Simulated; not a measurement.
# BaBrCl: one candidate structure

Where does BaBrCl go from the start given, structure listed in a database for this formula (Pnma, No. 62)?

Computed with an electronic-structure code (DFT PBE, scalar-relativistic, plane waves, PAW, unless a step's input says otherwise).

### 1 The starting structure

The structure is orthorhombic, space group Pnma (No. 62). Conventional cell: a = 8.148 Å, b = 5.062 Å, c = 10.286 Å, α = 90.00°, β = 90.00°, γ = 90.00°. Ba (site symmetry m) is surrounded by 3 Cl at 3.11 to 3.18 Å and 4 Br at 3.32 to 3.35 Å. Around Br (site symmetry m) lie 4 Ba at 3.32 to 3.35 Å. Around Cl (site symmetry m) lie 3 Ba at 3.11 to 3.18 Å.

As a file:

```xyz
12
Lattice="8.1481 0.0000 0.0000 0.0000 5.0624 0.0000 0.0000 0.0000 10.2863" Properties=species:S:1:pos:R:3 pbc="T T T"
Ba    5.9340    1.2656    4.1839
Ba    2.2142    3.7968    6.1024
Ba    1.8599    1.2656    0.9593
Ba    6.2882    3.7968    9.3271
Br    7.0198    3.7968    6.0894
Br    1.1283    1.2656    4.1969
Br    2.9457    3.7968    9.3401
Br    5.2024    1.2656    0.9463
Cl    4.0489    1.2656    6.6608
Cl    4.0992    3.7968    3.6255
Cl    8.1230    1.2656    8.7687
Cl    0.0251    3.7968    1.5177
```

### 2 Quick check of gap, pressure and forces

input.yaml

```yaml
crystal:
  lattice:
    - [8.148126, 0.0, 0.0]
    - [0.0, 5.062409, 0.0]
    - [0.0, 0.0, 10.286327]
  atoms:
    - { symbol: Ba, position: [0.72826, 0.25, 0.406743] }
    - { symbol: Ba, position: [0.27174, 0.75, 0.593257] }
    - { symbol: Ba, position: [0.22826, 0.25, 0.093257] }
    - { symbol: Ba, position: [0.77174, 0.75, 0.906743] }
    - { symbol: Br, position: [0.861521, 0.75, 0.591993] }
    - { symbol: Br, position: [0.138479, 0.25, 0.408007] }
    - { symbol: Br, position: [0.361521, 0.75, 0.908007] }
    - { symbol: Br, position: [0.638479, 0.25, 0.091993] }
    - { symbol: Cl, position: [0.496914, 0.25, 0.647543] }
    - { symbol: Cl, position: [0.503086, 0.75, 0.352457] }
    - { symbol: Cl, position: [0.996914, 0.25, 0.852457] }
    - { symbol: Cl, position: [0.003086, 0.75, 0.147543] }
basis:
  ecutwfc: 420
kpoints:
  mp_grid: { grid: [2, 4, 2] }
hamiltonian:
  xc: pbe
scf:
  occupations: { method: gaussian, width: 0.1 }
  lower_state_search: "off"
output:
  forces: true
  stress: true
  eigenvalues: true
```

Run with:

```console
dft run input.yaml --threads 1 --pin off --max-ram 2560MiB --backend cpu --events-out ev --progress --plain --runs-dir out
```

Output, cut to the lines that bear on the results:

```text
[...]
SCF converged after 6 iterations
Free energy (F): -39277.538891 eV
[...]
E sigma→0 (E₀):  -39277.538891 eV
Fermi energy:    5.327450 eV
[...]
--- Forces (eV/Å), atoms counted from 1 ---
  atom   1  Ba    -0.02835179     0.00000000     0.04163113
  atom   2  Ba     0.02835179     0.00000000    -0.04163113
  atom   3  Ba    -0.02835179     0.00000000    -0.04163113
  atom   4  Ba     0.02835179     0.00000000     0.04163113
  atom   5  Br     0.00922021    -0.00000000     0.01268946
  atom   6  Br    -0.00922021    -0.00000000    -0.01268946
  atom   7  Br     0.00922021    -0.00000000    -0.01268946
  atom   8  Br    -0.00922021    -0.00000000     0.01268946
[...]
--- Stress (GPa, compression-positive) ---
       -0.355434       0.000000       0.000000
        0.000000      -0.383844       0.000000
        0.000000       0.000000      -0.351645
  P = ⅓ Tr σ = -0.3636 GPa (-3.636 kbar)
--- Band table (eV; the first three rows and the last of 12) ---
[...]
```

It took 22 s on 1 thread of Arm Neoverse V2, shared host; peak memory 0.69 GiB.

The probe gives pressure -0.4 GPa, largest force 0.06 eV/Å, gap on this mesh 4.93 eV. The gap decides the next run's mesh: 4×6×4 points and a smearing of 0.02 eV.

(Continued in part 2 of 3.)
